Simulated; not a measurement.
# C₂H₈ClNSi: a spread of methods and bases

How do the results and run time of C₂H₈ClNSi respond when the settings are drawn wide?

Program: an electronic-structure code, Gaussian basis. Level of theory: the settings change from run to run. These are calculated values, not measurements.

### 1 The geometry

The structure was relaxed beforehand with PBE0-D4 in a triple-zeta def2 set.

SMILES `C[Si](C)(N)Cl`, 13 atoms, charge 0, spin multiplicity 1.

Atoms are counted from 1 here; the program's logs count them from 0.

Bond lengths: C1–Si2 1.856 Å, C1–H6 1.093 Å, C1–H7 1.092 Å, C1–H8 1.093 Å, Si2–C3 1.856 Å, Si2–N4 1.710 Å, Si2–Cl5 2.091 Å, C3–H9 1.093 Å, C3–H10 1.093 Å, C3–H11 1.092 Å, N4–H12 1.008 Å, N4–H13 1.008 Å. Angles: Si2–C1–H6 110.5°, Si2–C1–H7 110.6°, Si2–C1–H8 110.9°, H6–C1–H7 108.7°, H6–C1–H8 108.4°, H7–C1–H8 107.7°, C1–Si2–C3 114.4°, C1–Si2–N4 108.9°, C1–Si2–Cl5 106.1°, C3–Si2–N4 108.9°, C3–Si2–Cl5 106.1°, N4–Si2–Cl5 112.5°, Si2–C3–H9 110.5°, Si2–C3–H10 110.9°, Si2–C3–H11 110.6°, H9–C3–H10 108.4°, H9–C3–H11 108.7°, H10–C3–H11 107.7° and more.

As a file:

```xyz
13
charge 0, multiplicity 1
C    -1.6701    0.0639   -0.3972
Si    0.1648    0.2693   -0.2049
C     1.1021   -1.3239   -0.0339
N     0.4724    1.2432    1.1671
Cl    0.8374    1.1484   -1.9794
H    -2.0915   -0.4464    0.4722
H    -1.8999   -0.5196   -1.2911
H    -2.1619    1.0344   -0.4996
H     0.7614   -1.8760    0.8454
H     2.1735   -1.1361    0.0706
H     0.9603   -1.9500   -0.9171
H     1.4209    1.3616    1.4874
H    -0.0490    2.0965    1.2953
```

### 2 r2SCAN50/STO-3G

Options: atoms shaken by 0.03 Å, high accuracy.

File in.yaml:

```yaml
crystal:
  periodic: [false, false, false]
  atoms:
    - {symbol: C, position_ang: [-1.685713, 0.045600, -0.373276]}
    - {symbol: Si, position_ang: [0.173582, 0.317940, -0.205238]}
    - {symbol: C, position_ang: [1.147288, -1.363251, -0.091598]}
    - {symbol: N, position_ang: [0.433377, 1.225519, 1.180212]}
    - {symbol: Cl, position_ang: [0.783437, 1.165439, -1.973486]}
    - {symbol: H, position_ang: [-2.095062, -0.462794, 0.485005]}
    - {symbol: H, position_ang: [-1.906667, -0.565456, -1.254208]}
    - {symbol: H, position_ang: [-2.164714, 1.010743, -0.459359]}
    - {symbol: H, position_ang: [0.765909, -1.901127, 0.822446]}
    - {symbol: H, position_ang: [2.172867, -1.185158, 0.037367]}
    - {symbol: H, position_ang: [0.953914, -2.011580, -0.946574]}
    - {symbol: H, position_ang: [1.424622, 1.400160, 1.525941]}
    - {symbol: H, position_ang: [-0.027789, 2.080745, 1.285275]}
basis:
  gaussian: {orbitals: STO-3G}
hamiltonian: {xc: {name: r2SCAN50}}
accuracy: high
```

Launch:

```console
> dft run in.yaml --threads 4 --pin off --events-out ev --progress --plain --max-ram 10444MiB
```

The program printed:

```text
Functional definition: r2SCAN50
  name "r2SCAN50"
  cite "Bursch, Neugebauer, Ehlert & Grimme, J. Chem. Phys. 156, 134105 (2022) doi:10.1063/5.0086040"
  cite "Furness, Kaplan, Ning, Perdew & Sun, J. Phys. Chem. Lett. 11, 8208 (2020) doi:10.1021/acs.jpclett.0c02405"
  cite "Furness, Kaplan, Ning, Perdew & Sun, J. Phys. Chem. Lett. 11, 9248 (2020) doi:10.1021/acs.jpclett.0c03077"
  parent r2scan
  parameter a = 0.5
  parameter k0 = 0.174
  parameter k1 = 0.065
  parameter a1 = 4.9479
  exchange = (1 - a)*r2scan_x(k0 = k0, k1 = k1, a1 = a1) + a*exact_x
  correlation = r2scan_c
911 factors; integrals over basis functions are off by at most 4.7e-9 eV
mean field evaluation 1: about -23821.2121 eV, gradient 2.1e1 eV
mean field evaluation 2: about -23822.4998 eV, gradient 1.0e1 eV
mean field evaluation 4: about -23822.8136 eV, gradient 2.9e-1 eV
mean field evaluation 8: about -23822.8366 eV, gradient 1.4e-3 eV
mean field evaluation 16: about -23822.8366 eV, gradient 5.8e-8 eV
mean field -23822.83661805 eV, -875.4730980147 hartree, gradient 5.8e-8 eV, S^2 0.000000; 0 other end points of the search recorded, 0 dependent functions left out
reference -23822.83661837 eV, -875.4730980266 hartree; 29, 29 occupied and 12, 12 virtual orbitals, 911 factors
Total energy: -23822.83661837 eV, -875.4730980266 hartree
```

It took 3 s on 4 threads of Arm Neoverse V1, shared host.

### 3 PBE/def2-TZVPD

Set apart from the defaults: unrestricted orbitals, D4 dispersion, the search for lower states set to full.

File in.yaml:

```yaml
crystal:
  periodic: [false, false, false]
  atoms:
    - {symbol: C, position_ang: [-1.670064, 0.063941, -0.397237]}
    - {symbol: Si, position_ang: [0.164794, 0.269255, -0.204942]}
    - {symbol: C, position_ang: [1.102103, -1.323870, -0.033876]}
    - {symbol: N, position_ang: [0.472403, 1.243163, 1.167069]}
    - {symbol: Cl, position_ang: [0.837443, 1.148377, -1.979449]}
    - {symbol: H, position_ang: [-2.091540, -0.446366, 0.472248]}
    - {symbol: H, position_ang: [-1.899876, -0.519574, -1.291085]}
    - {symbol: H, position_ang: [-2.161882, 1.034379, -0.499552]}
    - {symbol: H, position_ang: [0.761443, -1.876049, 0.845394]}
    - {symbol: H, position_ang: [2.173525, -1.136108, 0.070620]}
    - {symbol: H, position_ang: [0.960285, -1.950036, -0.917093]}
    - {symbol: H, position_ang: [1.420923, 1.361637, 1.487427]}
    - {symbol: H, position_ang: [-0.048958, 2.096454, 1.295276]}
basis:
  gaussian: {orbitals: def2-TZVPD}
magnetization: {spin_polarized: true, initial_magnetization: 0}
hamiltonian: {xc: {name: PBE}, dispersion: d4}
scf: {lower_state_search: full}
```

The command is unchanged.

The program printed:

```text
Functional definition: PBE
  name "PBE"
  cite "Perdew, Burke & Ernzerhof, Phys. Rev. Lett. 77, 3865 (1996) doi:10.1103/PhysRevLett.77.3865"
  parent pbe
  parameter kappa = 0.804
  parameter beta = 0.06672455060314922
  exchange = pbe_x(kappa = kappa, mu = beta*pi^2/3)
  correlation = pbe_c(beta = beta)
1490 factors; their error is unknown
mean field evaluation 1: about -24062.7176 eV, gradient 7.5e1 eV
mean field evaluation 2: about -24004.7073 eV, gradient 1.2e2 eV
mean field evaluation 4: about -24085.4352 eV, gradient 1.2e1 eV
mean field evaluation 8: about -24086.0941 eV, gradient 3.0e-1 eV
mean field evaluation 16: about -24086.0555 eV, gradient 2.1e-4 eV
mean field -24086.05546496 eV, -885.1462122226 hartree, gradient 2.7e-5 eV, S^2 0.000000; 0 other end points of the search recorded, 0 dependent functions left out
reference -24086.05552934 eV, -885.1462145883 hartree; 29, 29 occupied and 243, 243 virtual orbitals, 1490 factors
Total energy: -24086.36741425 eV, -885.1576761473 hartree
```

It took 7 s on 4 threads of Arm Neoverse V1, shared host.

⟨S²⟩ 0.000.

### 4 PBE/def2-SVP

Edit in.yaml of step 3 so:

```diff
@@ -17,5 +17,3 @@
 basis:
-  gaussian: {orbitals: def2-TZVPD}
-magnetization: {spin_polarized: true, initial_magnetization: 0}
-hamiltonian: {xc: {name: PBE}, dispersion: d4}
-scf: {lower_state_search: full}
+  gaussian: {orbitals: def2-SVP}
+hamiltonian: {xc: {name: PBE}}
```

The command is unchanged.

The program printed:

```text
Functional definition: PBE
  name "PBE"
  cite "Perdew, Burke & Ernzerhof, Phys. Rev. Lett. 77, 3865 (1996) doi:10.1103/PhysRevLett.77.3865"
  parent pbe
  parameter kappa = 0.804
  parameter beta = 0.06672455060314922
  exchange = pbe_x(kappa = kappa, mu = beta*pi^2/3)
  correlation = pbe_c(beta = beta)
1343 factors; their error is unknown
mean field evaluation 1: about -24056.0091 eV, gradient 9.0e1 eV
mean field evaluation 2: about -24023.1470 eV, gradient 1.4e2 eV
mean field evaluation 4: about -24074.2199 eV, gradient 1.0e1 eV
mean field evaluation 8: about -24074.4504 eV, gradient 2.2e-1 eV
mean field evaluation 16: about -24074.3753 eV, gradient 8.2e-5 eV
mean field -24074.37529810 eV, -884.7169740074 hartree, gradient 8.2e-5 eV, S^2 0.000000; 0 other end points of the search recorded, 0 dependent functions left out
reference -24074.37533528 eV, -884.7169753740 hartree; 29, 29 occupied and 89, 89 virtual orbitals, 1343 factors
Total energy: -24074.37533528 eV, -884.7169753740 hartree
```

Run time: 1.1 s. Hardware: 4 threads of Arm Neoverse V1, shared host.

### 5 HSE06/6-31G*

This run has multiplicity 3, atoms shaken by 0.03 Å, finite nuclei, relativity set to scalar.

File in.yaml:

```yaml
crystal:
  periodic: [false, false, false]
  atoms:
    - {symbol: C, position_ang: [-1.656160, 0.013127, -0.367969]}
    - {symbol: Si, position_ang: [0.177789, 0.256877, -0.237217]}
    - {symbol: C, position_ang: [1.088618, -1.250588, -0.029391]}
    - {symbol: N, position_ang: [0.459328, 1.185902, 1.165962]}
    - {symbol: Cl, position_ang: [0.836999, 1.083548, -2.020598]}
    - {symbol: H, position_ang: [-2.095655, -0.465186, 0.481668]}
    - {symbol: H, position_ang: [-1.906063, -0.522174, -1.291670]}
    - {symbol: H, position_ang: [-2.172706, 1.038056, -0.489861]}
    - {symbol: H, position_ang: [0.817611, -1.853423, 0.833718]}
    - {symbol: H, position_ang: [2.183587, -1.107151, 0.056849]}
    - {symbol: H, position_ang: [0.997065, -1.909489, -0.962595]}
    - {symbol: H, position_ang: [1.442531, 1.377408, 1.527799]}
    - {symbol: H, position_ang: [-0.009751, 2.129200, 1.284499]}
basis:
  gaussian: {orbitals: "6-31G*", nuclear_model: gaussian}
magnetization: {spin_polarized: true, initial_magnetization: 2}
hamiltonian: {xc: {name: HSE06}, pseudopotentials: {relativity: scalar}}
```

Launched as before.

The program printed, cut to the lines that bear on the results:

```text
Functional definition: HSE06
  name "HSE06"
  cite "Heyd, Scuseria & Ernzerhof, J. Chem. Phys. 118, 8207 (2003) doi:10.1063/1.1564060"
  cite "Krukau, Vydrov, Izmaylov & Scuseria, J. Chem. Phys. 125, 224106 (2006) doi:10.1063/1.2404663"
  cite "Heyd & Scuseria, J. Chem. Phys. 120, 7274 (2004) doi:10.1063/1.1668634"
  cite "Ernzerhof & Perdew, J. Chem. Phys. 109, 3313 (1998) doi:10.1063/1.476928"
  cite "Perdew, Burke & Ernzerhof, Phys. Rev. Lett. 77, 3865 (1996) doi:10.1103/PhysRevLett.77.3865"
  parent pbe
[...]
  # The whole range is PBE's own exchange, as in plane waves. The composition of these papers is wPBEh.
[...]
1005 factors; integrals over basis functions are off by at most 1.1e-3 eV
134 factors; integrals over basis functions are off by at most 2.5e-7 eV
[...]
mean field -24127.44617132 eV, -886.6672926258 hartree, gradient 6.1e-5 eV, S^2 2.003503; 3 other end points of the search recorded, 0 dependent functions left out
reference -24127.44620249 eV, -886.6672937710 hartree; 30, 28 occupied and 69, 71 virtual orbitals, 1005 factors
Total energy: -24127.44620249 eV, -886.6672937710 hartree
Relativity: scalar
```

Run time: 3.6 s. Hardware: 4 threads of Arm Neoverse V1, shared host.

⟨S²⟩ 2.004.

### 6 r2SCANh/cc-pVTZ-DK

File in.yaml:

```yaml
crystal:
  periodic: [false, false, false]
  atoms:
    - {symbol: C, position_ang: [-1.670064, 0.063941, -0.397237]}
    - {symbol: Si, position_ang: [0.164794, 0.269255, -0.204942]}
    - {symbol: C, position_ang: [1.102103, -1.323870, -0.033876]}
    - {symbol: N, position_ang: [0.472403, 1.243163, 1.167069]}
    - {symbol: Cl, position_ang: [0.837443, 1.148377, -1.979449]}
    - {symbol: H, position_ang: [-2.091540, -0.446366, 0.472248]}
    - {symbol: H, position_ang: [-1.899876, -0.519574, -1.291085]}
    - {symbol: H, position_ang: [-2.161882, 1.034379, -0.499552]}
    - {symbol: H, position_ang: [0.761443, -1.876049, 0.845394]}
    - {symbol: H, position_ang: [2.173525, -1.136108, 0.070620]}
    - {symbol: H, position_ang: [0.960285, -1.950036, -0.917093]}
    - {symbol: H, position_ang: [1.420923, 1.361637, 1.487427]}
    - {symbol: H, position_ang: [-0.048958, 2.096454, 1.295276]}
basis:
  gaussian: {orbitals: cc-pVTZ-DK}
hamiltonian: {xc: {name: r2SCANh}}
```

Launched as before.

The program printed, cut to the lines that bear on the results:

```text
Functional definition: r2SCANh
  name "r2SCANh"
  cite "Bursch, Neugebauer, Ehlert & Grimme, J. Chem. Phys. 156, 134105 (2022) doi:10.1063/5.0086040"
  cite "Furness, Kaplan, Ning, Perdew & Sun, J. Phys. Chem. Lett. 11, 8208 (2020) doi:10.1021/acs.jpclett.0c02405"
  cite "Furness, Kaplan, Ning, Perdew & Sun, J. Phys. Chem. Lett. 11, 9248 (2020) doi:10.1021/acs.jpclett.0c03077"
  parent r2scan
[...]
1535 factors; their error is unknown
[...]
mean field -24153.21376925 eV, -887.6142343836 hartree, gradient 4.0e-5 eV, S^2 0.000000; 0 other end points of the search recorded, 0 dependent functions left out
reference -24153.21378059 eV, -887.6142348005 hartree; 29, 29 occupied and 241, 241 virtual orbitals, 1535 factors
Total energy: -24153.21378059 eV, -887.6142348005 hartree
Relativity: scalar
```

It took 7 s on 4 threads of Arm Neoverse V1, shared host; peak memory 0.64 GiB.

(Continued in part 2 of 2.)
